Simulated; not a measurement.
Geometry optimisation, DFT PBE, scalar-relativistic, plane waves, PAW.

Input file:

```yaml
crystal:
  lattice:
    - [0.0, 4.305, 4.305]
    - [4.305, 0.0, 4.305]
    - [4.305, 4.305, 0.0]
  atoms:
    - { symbol: Mg, position: [0.0, 0.0, 0.0] }
    - { symbol: O, position: [0.25, 0.25, 0.25] }
    - { symbol: Mg, position: [0.0, 0.0, 0.5] }
    - { symbol: O, position: [0.25, 0.25, 0.75] }
    - { symbol: Mg, position: [0.0, 0.5, 0.0] }
    - { symbol: O, position: [0.25, 0.75, 0.25] }
    - { symbol: Mg, position: [0.0, 0.5, 0.5] }
    - { symbol: O, position: [0.25, 0.75, 0.75] }
    - { symbol: Mg, position: [0.5, 0.0, 0.0] }
    - { symbol: O, position: [0.75, 0.25, 0.25] }
    - { symbol: Mg, position: [0.5, 0.0, 0.5] }
    - { symbol: O, position: [0.75, 0.25, 0.75] }
    - { symbol: Mg, position: [0.5, 0.5, 0.0] }
    - { symbol: O, position: [0.75, 0.75, 0.25] }
    - { symbol: Mg, position: [0.5, 0.5, 0.5] }
    - { symbol: O, position: [0.75, 0.75, 0.75] }
    - { symbol: Cu, position: [-0.12404897, 0.37735717, 0.37046944], spin: 1.0 }
magnetization:
  spin_polarized: true
basis:
  ecutwfc: 420.0
kpoints:
  mp_grid: { grid: [2, 2, 2] }
hamiltonian:
  xc: pbe
  pseudopotentials: { kind: paw, paw: { folder: soft_1 } }
scf:
  occupations: { method: gaussian, width: 0.05 }
  lower_state_search: "off"
relax:
  f_tol: 0.03
  max_steps: 60
  adjacent_minimum: "off"
output:
  write_density: true
  write_potential: true
  elf: true
  volumetric_format: npy
```

Launched with:

```bash
$ dft run input.yaml --threads 2 --pin off --max-ram 5120MiB --backend cpu --events-out ev --progress --plain --runs-dir out
```

**Question.** Where does it end, and by what steps?

**Answer.** The run converged. Limits of this set-up: coarse k mesh, a small cell, in which the defect meets its images. After 5 steps the energy has fallen by 5.019 eV; Mg5 moved furthest, 0.25 Å.

```
step  energy less start (eV)  largest force component (eV/Å)  accepted
   0                  0.0000                           5.478       yes
   1                 -3.6635                           2.261       yes
   2                 -4.9373                           0.407       yes
   3                 -5.0122                           0.100       yes
   4                 -5.0171                           0.065       yes
   5                 -5.0192                           0.003       yes
```

```xyz
17
Lattice="0.0000 4.3050 4.3050 4.3050 0.0000 4.3050 4.3050 4.3050 0.0000" Properties=species:S:1:pos:R:3
Mg 0.018 -0.019 -0.018
O 2.067 2.237 2.238
Mg 2.010 2.294 -0.141
O 4.304 4.305 2.153
Mg 2.010 -0.143 2.295
O 4.304 2.151 4.306
Mg 4.447 2.294 2.295
O 6.458 4.305 4.306
Mg 0.018 2.170 2.172
O 2.067 4.219 4.221
Mg 2.134 4.286 2.172
O 4.389 6.541 4.221
Mg 2.133 2.170 4.287
O 4.389 4.219 6.543
Mg 4.447 4.162 4.164
O 6.458 6.456 6.458
Cu 3.228 1.075 1.077
```

The run took 80 s on 2 threads of Intel(R) Xeon(R) Platinum 8175M CPU @ 2.50GHz (Skylake/Cascade Lake) (shared host), peak memory 0.67 GiB.
